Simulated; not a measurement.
Program: an electronic-structure code.

input.yaml

```yaml
crystal:
  lattice:
    - [-3.7444616255, -3.7444616255, 0.0]
    - [3.7444616255, -3.7444616255, 0.0]
    - [0.0, 0.0, 15.5414310081]
  atoms:
    - { symbol: Sr, position: [0.49966278, 0.50216642, 0.22167221] }
    - { symbol: Sr, position: [0.49734448, 0.5030161, 0.7783339] }
    - { symbol: Nd, position: [0.49835484, 0.49944175, 0.00286259], spin: 3.0 }
    - { symbol: Cu, position: [0.00302716, 0.49695327, 0.89369145] }
    - { symbol: Cu, position: [0.00061728, 0.49313487, 0.11007615] }
    - { symbol: Cu, position: [0.50245859, 0.50000682, 0.50065687] }
    - { symbol: Pb, position: [0.00113008, 0.50482547, 0.6124718] }
    - { symbol: Pb, position: [-0.00158721, 0.50572842, 0.38555107] }
    - { symbol: O, position: [0.49926669, 0.53772604, 0.61159991] }
    - { symbol: O, position: [0.24245807, 0.26765965, 0.08678728] }
    - { symbol: O, position: [0.22783, 0.75387854, 0.90472193] }
    - { symbol: O, position: [-0.00232949, 0.49810611, 0.25640704] }
    - { symbol: O, position: [0.27578532, 0.23463511, 0.90906777] }
    - { symbol: O, position: [0.21726459, 0.7594844, 0.09994911] }
    - { symbol: O, position: [0.48348469, 0.50608229, 0.38788433] }
    - { symbol: O, position: [-0.01404038, 0.49718983, 0.74994119] }
    - { symbol: Sr, position: [-0.00048729, -0.0060235, 0.22288269] }
    - { symbol: Sr, position: [0.00400056, -0.01937275, 0.77866814] }
    - { symbol: Nd, position: [0.01067536, 0.0080686, -0.00132578], spin: 3.0 }
    - { symbol: Cu, position: [0.51908914, -0.00045406, 0.89343262] }
    - { symbol: Cu, position: [0.48755449, -0.00722877, 0.10678121] }
    - { symbol: Cu, position: [0.00651292, 0.00463949, 0.49498019] }
    - { symbol: Pb, position: [0.49588314, 0.00689416, 0.61478542] }
    - { symbol: Pb, position: [0.49492802, -0.00150411, 0.38566218] }
    - { symbol: O, position: [-9.467e-05, -0.00859735, 0.60682686] }
    - { symbol: O, position: [0.74049898, 0.73956969, 0.09529506] }
    - { symbol: O, position: [0.74833977, 0.26294186, 0.90559569] }
    - { symbol: O, position: [0.51541117, -0.02515332, 0.25788826] }
    - { symbol: O, position: [0.75120572, 0.74970748, 0.90906138] }
    - { symbol: O, position: [0.76333919, 0.25188481, 0.09045411] }
    - { symbol: O, position: [0.02714176, -0.00904275, 0.38598903] }
    - { symbol: O, position: [0.53344995, 0.00243993, 0.75154036] }
magnetization:
  spin_polarized: true
basis:
  ecutwfc: 420.0
kpoints:
  mp_grid: { grid: [2, 2, 1] }
hamiltonian:
  xc: lda
scf:
  occupations: { method: fermi_dirac, width: 0.05 }
  lower_state_search: "off"
  max_iter: 61
md:
  timestep: 1
  n_steps: 25
  ensemble: nve
  temperature: 800.0
  initial_velocities: maxwell_boltzmann
  seed: 780980
  friction: 0.005
  temperature_schedule: [{ n_steps: 10, end_temperature: 100.0 }]
```

Launched with:

```bash
$ dft run input.yaml --threads 4 --pin off --max-ram 10240MiB --backend cpu --events-out ev --progress --plain --runs-dir out
```

Problem. Does this input run?

Solution. The input was rejected before any iteration.

```
Error: invalid value for `md.friction`: only applies to ensemble: nvt_langevin or npt_langevin — drop it or switch ensemble
```

The LDA dynamics run behind this (32 atoms in its input) lasted 0.03 s of wall time on 4 threads of AMD EPYC 9R14 (Zen 4). The host was shared with other jobs. The program was a development build.
